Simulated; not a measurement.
**BBr₃: Born-Oppenheimer dynamics**

Aim: follow BBr₃ for 50 steps with a Langevin thermostat (1000 K) and see how far bonds stretch and how energy moves between motion and potential.

Program: an electronic-structure code, Gaussian basis. Level of theory: revPBE/6-31G* with D3(BJ) dispersion. These are calculated values, not measurements.

**1. The relaxed structure**

The geometry comes from an earlier relaxation with PBE0-D4 in a triple-zeta def2 set; it is a stationary point.

4 atoms, charge 0, spin multiplicity 1.

Atoms are counted from 1 here; the program's logs count them from 0.

Bond lengths: Br1–B2 1.896 Å, B2–Br3 1.896 Å, B2–Br4 1.896 Å. Angles: Br1–B2–Br3 120.0°, Br1–B2–Br4 120.0°, Br3–B2–Br4 120.0°.

**2. The run**

Contents of in.yaml:

```yaml
crystal:
  periodic: [false, false, false]
  atoms:
    - {symbol: Br, position_ang: [-1.527283, -0.956098, 0.573859]}
    - {symbol: B, position_ang: [0.013948, -0.015085, -0.005058]}
    - {symbol: Br, position_ang: [1.717965, -0.463934, 0.695663]}
    - {symbol: Br, position_ang: [-0.149030, 1.374817, -1.284763]}
basis:
  gaussian: {orbitals: "6-31G*"}
hamiltonian: {xc: {name: revPBE}, dispersion: d3bj}
md: {timestep: 1 fs, n_steps: 50, ensemble: nvt_langevin, temperature: 1000, initial_velocities: maxwell_boltzmann, friction: 0.01, seed: 768}
```

Command:

```
$ dft run in.yaml --threads 4 --pin off --events-out ev --progress --plain --max-ram 10444MiB
```

What it wrote:

```text
Functional definition: revPBE
  name "revPBE"
  cite "Zhang & Yang, Phys. Rev. Lett. 80, 890 (1998) doi:10.1103/PhysRevLett.80.890"
  cite "Perdew, Burke & Ernzerhof, Phys. Rev. Lett. 77, 3865 (1996) doi:10.1103/PhysRevLett.77.3865"
  parameter kappa = 1.245
  parameter beta = 0.06672455060314922
  exchange = pbe_x(kappa = kappa, mu = beta*pi^2/3)
  correlation = pbe_c(beta = beta)
1199 factors; their error is unknown
mean field evaluation 1: about -210775.2619 eV, gradient 1.2e1 eV
mean field evaluation 2: about -210775.0217 eV, gradient 1.4e1 eV
mean field evaluation 4: about -210775.5592 eV, gradient 8.6e-1 eV
mean field evaluation 8: about -210775.5255 eV, gradient 1.8e-1 eV
mean field -210775.52548207 eV, -7745.8576926837 hartree, gradient 6.1e-5 eV, S^2 0.000000; 0 other end points of the search recorded, 0 dependent functions left out
the calculation of the forces begins
reference -210775.52551853 eV, -7745.8576940235 hartree; 55, 55 occupied and 65, 65 virtual orbitals, 1199 factors
md step     0: t =     0.00 fs  T =   750.0 K  F+E_penalty+E_count = -210775.86195566 eV  E_kin = 0.387780 eV  (24 SCF iters)
these checks for a lower state are left out or cut short: starts, cluster_reference, orbital_swaps, neighbouring_geometries, increment
1199 factors; their error is unknown
mean field evaluation 16: about -210775.5489 eV, gradient 6.1e-1 eV
mean field -210775.51648345 eV, -7745.8573619905 hartree, gradient 4.7e-6 eV, S^2 0.000000; 0 other end points of the search recorded, 0 dependent functions left out
the calculation of the forces begins
reference -210775.51651989 eV, -7745.8573633294 hartree; 55, 55 occupied and 65, 65 virtual orbitals, 1199 factors
md step     1: t =     1.00 fs  T =   810.2 K  F+E_penalty+E_count = -210775.85342292 eV  E_kin = 0.418915 eV  (28 SCF iters)
these checks for a lower state are left out or cut short: starts, cluster_reference, orbital_swaps, neighbouring_geometries, increment
1199 factors; their error is unknown
mean field -210775.50272410 eV, -7745.8568563437 hartree, gradient 4.8e-6 eV, S^2 0.000000; 0 other end points of the search recorded, 0 dependent functions left out
the calculation of the forces begins
reference -210775.50276051 eV, -7745.8568576818 hartree; 55, 55 occupied and 65, 65 virtual orbitals, 1199 factors
md step     2: t =     2.00 fs  T =   796.3 K  F+E_penalty+E_count = -210775.84010368 eV  E_kin = 0.411714 eV  (28 SCF iters)
[... from here on, the SCF cycles and remarks between the steps are left out ...]
md step     3: t =     3.00 fs  T =   816.7 K  F+E_penalty+E_count = -210775.82244861 eV  E_kin = 0.422243 eV  (28 SCF iters)
md step     4: t =     4.00 fs  T =   976.2 K  F+E_penalty+E_count = -210775.79918646 eV  E_kin = 0.504758 eV  (28 SCF iters)
md step     5: t =     5.00 fs  T =   862.3 K  F+E_penalty+E_count = -210775.76860843 eV  E_kin = 0.445834 eV  (28 SCF iters)
md step     6: t =     6.00 fs  T =   779.5 K  F+E_penalty+E_count = -210775.73370519 eV  E_kin = 0.403049 eV  (28 SCF iters)
md step     7: t =     7.00 fs  T =   742.1 K  F+E_penalty+E_count = -210775.69927731 eV  E_kin = 0.383694 eV  (28 SCF iters)
md step     8: t =     8.00 fs  T =   710.2 K  F+E_penalty+E_count = -210775.66841101 eV  E_kin = 0.367197 eV  (28 SCF iters)
md step     9: t =     9.00 fs  T =   635.9 K  F+E_penalty+E_count = -210775.64592072 eV  E_kin = 0.328807 eV  (28 SCF iters)
md step    10: t =    10.00 fs  T =   684.6 K  F+E_penalty+E_count = -210775.63238685 eV  E_kin = 0.353985 eV  (28 SCF iters)
md step    11: t =    11.00 fs  T =   648.3 K  F+E_penalty+E_count = -210775.62194898 eV  E_kin = 0.335178 eV  (29 SCF iters)
md step    12: t =    12.00 fs  T =   559.4 K  F+E_penalty+E_count = -210775.61723388 eV  E_kin = 0.289228 eV  (28 SCF iters)
md step    13: t =    13.00 fs  T =   671.8 K  F+E_penalty+E_count = -210775.62364070 eV  E_kin = 0.347357 eV  (27 SCF iters)
md step    14: t =    14.00 fs  T =   722.4 K  F+E_penalty+E_count = -210775.63829996 eV  E_kin = 0.373515 eV  (27 SCF iters)
md step    15: t =    15.00 fs  T =   784.1 K  F+E_penalty+E_count = -210775.65482919 eV  E_kin = 0.405413 eV  (27 SCF iters)
md step    16: t =    16.00 fs  T =   715.3 K  F+E_penalty+E_count = -210775.66739637 eV  E_kin = 0.369848 eV  (26 SCF iters)
md step    17: t =    17.00 fs  T =   688.0 K  F+E_penalty+E_count = -210775.67242223 eV  E_kin = 0.355717 eV  (26 SCF iters)
md step    18: t =    18.00 fs  T =   754.8 K  F+E_penalty+E_count = -210775.66890454 eV  E_kin = 0.390265 eV  (26 SCF iters)
md step    19: t =    19.00 fs  T =   681.6 K  F+E_penalty+E_count = -210775.65597799 eV  E_kin = 0.352393 eV  (26 SCF iters)
md step    20: t =    20.00 fs  T =   654.9 K  F+E_penalty+E_count = -210775.63456462 eV  E_kin = 0.338619 eV  (26 SCF iters)
md step    21: t =    21.00 fs  T =   582.9 K  F+E_penalty+E_count = -210775.60761927 eV  E_kin = 0.301366 eV  (26 SCF iters)
md step    22: t =    22.00 fs  T =   474.6 K  F+E_penalty+E_count = -210775.57969754 eV  E_kin = 0.245374 eV  (27 SCF iters)
md step    23: t =    23.00 fs  T =   386.4 K  F+E_penalty+E_count = -210775.55373410 eV  E_kin = 0.199772 eV  (28 SCF iters)
md step    24: t =    24.00 fs  T =   347.7 K  F+E_penalty+E_count = -210775.52919839 eV  E_kin = 0.179796 eV  (28 SCF iters)
md step    25: t =    25.00 fs  T =   389.0 K  F+E_penalty+E_count = -210775.50912330 eV  E_kin = 0.201122 eV  (28 SCF iters)
md step    26: t =    26.00 fs  T =   415.5 K  F+E_penalty+E_count = -210775.50048397 eV  E_kin = 0.214852 eV  (29 SCF iters)
md step    27: t =    27.00 fs  T =   386.8 K  F+E_penalty+E_count = -210775.50058622 eV  E_kin = 0.200005 eV  (28 SCF iters)
md step    28: t =    28.00 fs  T =   367.9 K  F+E_penalty+E_count = -210775.50559135 eV  E_kin = 0.190214 eV  (29 SCF iters)
md step    29: t =    29.00 fs  T =   387.0 K  F+E_penalty+E_count = -210775.51328579 eV  E_kin = 0.200102 eV  (28 SCF iters)
md step    30: t =    30.00 fs  T =   442.3 K  F+E_penalty+E_count = -210775.52547783 eV  E_kin = 0.228688 eV  (28 SCF iters)
md step    31: t =    31.00 fs  T =   410.3 K  F+E_penalty+E_count = -210775.54229970 eV  E_kin = 0.212153 eV  (29 SCF iters)
md step    32: t =    32.00 fs  T =   479.7 K  F+E_penalty+E_count = -210775.56070948 eV  E_kin = 0.248022 eV  (28 SCF iters)
md step    33: t =    33.00 fs  T =   526.2 K  F+E_penalty+E_count = -210775.58338398 eV  E_kin = 0.272088 eV  (28 SCF iters)
md step    34: t =    34.00 fs  T =   557.3 K  F+E_penalty+E_count = -210775.60775312 eV  E_kin = 0.288165 eV  (28 SCF iters)
md step    35: t =    35.00 fs  T =   571.0 K  F+E_penalty+E_count = -210775.62761080 eV  E_kin = 0.295227 eV  (28 SCF iters)
md step    36: t =    36.00 fs  T =   602.2 K  F+E_penalty+E_count = -210775.64144981 eV  E_kin = 0.311371 eV  (27 SCF iters)
md step    37: t =    37.00 fs  T =   676.1 K  F+E_penalty+E_count = -210775.64979833 eV  E_kin = 0.349569 eV  (29 SCF iters)
md step    38: t =    38.00 fs  T =   771.8 K  F+E_penalty+E_count = -210775.65247983 eV  E_kin = 0.399058 eV  (28 SCF iters)
md step    39: t =    39.00 fs  T =   807.4 K  F+E_penalty+E_count = -210775.64652106 eV  E_kin = 0.417457 eV  (28 SCF iters)
md step    40: t =    40.00 fs  T =   611.9 K  F+E_penalty+E_count = -210775.63122932 eV  E_kin = 0.316351 eV  (29 SCF iters)
md step    41: t =    41.00 fs  T =   570.5 K  F+E_penalty+E_count = -210775.60920530 eV  E_kin = 0.294990 eV  (29 SCF iters)
md step    42: t =    42.00 fs  T =   525.6 K  F+E_penalty+E_count = -210775.58262879 eV  E_kin = 0.271778 eV  (29 SCF iters)
md step    43: t =    43.00 fs  T =   538.0 K  F+E_penalty+E_count = -210775.55772011 eV  E_kin = 0.278185 eV  (29 SCF iters)
md step    44: t =    44.00 fs  T =   604.4 K  F+E_penalty+E_count = -210775.53456775 eV  E_kin = 0.312521 eV  (29 SCF iters)
md step    45: t =    45.00 fs  T =   755.4 K  F+E_penalty+E_count = -210775.51003935 eV  E_kin = 0.390560 eV  (28 SCF iters)
md step    46: t =    46.00 fs  T =   650.7 K  F+E_penalty+E_count = -210775.48744104 eV  E_kin = 0.336436 eV  (28 SCF iters)
md step    47: t =    47.00 fs  T =   653.5 K  F+E_penalty+E_count = -210775.47193468 eV  E_kin = 0.337862 eV  (29 SCF iters)
md step    48: t =    48.00 fs  T =   543.5 K  F+E_penalty+E_count = -210775.46444487 eV  E_kin = 0.280991 eV  (28 SCF iters)
md step    49: t =    49.00 fs  T =   596.5 K  F+E_penalty+E_count = -210775.46565123 eV  E_kin = 0.308435 eV  (29 SCF iters)
these checks for a lower state are left out or cut short: starts, cluster_reference, orbital_swaps, neighbouring_geometries, increment
1199 factors; their error is unknown
mean field -210775.14567204 eV, -7745.8437349224 hartree, gradient 7.3e-6 eV, S^2 0.000000; 0 other end points of the search recorded, 0 dependent functions left out
the calculation of the forces begins
reference -210775.14570889 eV, -7745.8437362766 hartree; 55, 55 occupied and 65, 65 virtual orbitals, 1199 factors
1199 factors; their error is unknown
mean field evaluation 416: about -210775.1457 eV, gradient 2.0e-3 eV
mean field -210775.14567204 eV, -7745.8437349224 hartree, gradient 7.3e-6 eV, S^2 0.000000; 1 other end points of the search recorded, 0 dependent functions left out
the calculation of the forces begins
reference -210775.14570889 eV, -7745.8437362766 hartree; 55, 55 occupied and 65, 65 virtual orbitals, 1199 factors
md step    50: t =    50.00 fs  T =   679.7 K  F+E_penalty+E_count = -210775.47716772 eV  E_kin = 0.351424 eV  (27 SCF iters)
Total energy: -210775.47720457 eV, -7745.8559185183 hartree
Atom 0 at    -1.561473    -0.811866     0.491460 Å, force    -2.016605    -1.780482     1.373940 eV/Å
Atom 1 at     0.014003    -0.024567     0.118400 Å, force     2.727483     1.340834    -1.162368 eV/Å
Atom 2 at     1.868213    -0.437366     0.790636 Å, force    -1.473644     0.246845    -0.338905 eV/Å
Atom 3 at    -0.243087     1.309069    -1.301166 Å, force     0.762766     0.192803     0.127333 eV/Å
Dipole moment:    -0.150630    -0.090390     0.063759 e Å
```

It took 80 s on 4 threads of Intel Xeon Platinum 8259CL at 2.50GHz, shared host.

**3. The trajectory**

Every 4 steps, with energies from the start:

```tsv
time (fs)	T (K)	potential (meV)	B2–Br3 (Å)
0.0	750	0.0	1.896
4.0	976	62.8	1.896
8.0	710	193.5	1.898
12.0	559	244.7	1.880
16.0	715	194.6	1.856
20.0	655	227.4	1.840
24.0	348	332.8	1.829
28.0	368	356.4	1.838
32.0	480	301.2	1.861
36.0	602	220.5	1.908
40.0	612	230.7	1.961
44.0	604	327.4	1.990
48.0	543	397.5	2.009
```

Positions (Å) and forces (eV/Å) at 50.0 fs:

```xyz
4

Br   -1.561   -0.812    0.491   -2.017   -1.780    1.374
B     0.014   -0.025    0.118    2.727    1.341   -1.162
Br    1.868   -0.437    0.791   -1.474    0.247   -0.339
Br   -0.243    1.309   -1.301    0.763    0.193    0.127
```

**4. Outcome**

| quantity | value |
| --- | --- |
| length | 50 steps of 1.0 fs |
| temperature, first and last frame | 750, 680 K |
| temperature, second half | mean 558 K, from 368 to 807 K |
| swing of the potential | 398 meV |
| range of B2–Br3 | 1.828 to 2.015 Å |

In words: The first value differs from the one set because the log counts other degrees of freedom than the draw of velocities did. B2–Br3 swings most, by 0.19 Å; no bond breaks. A run of 50 fs gives no averages.
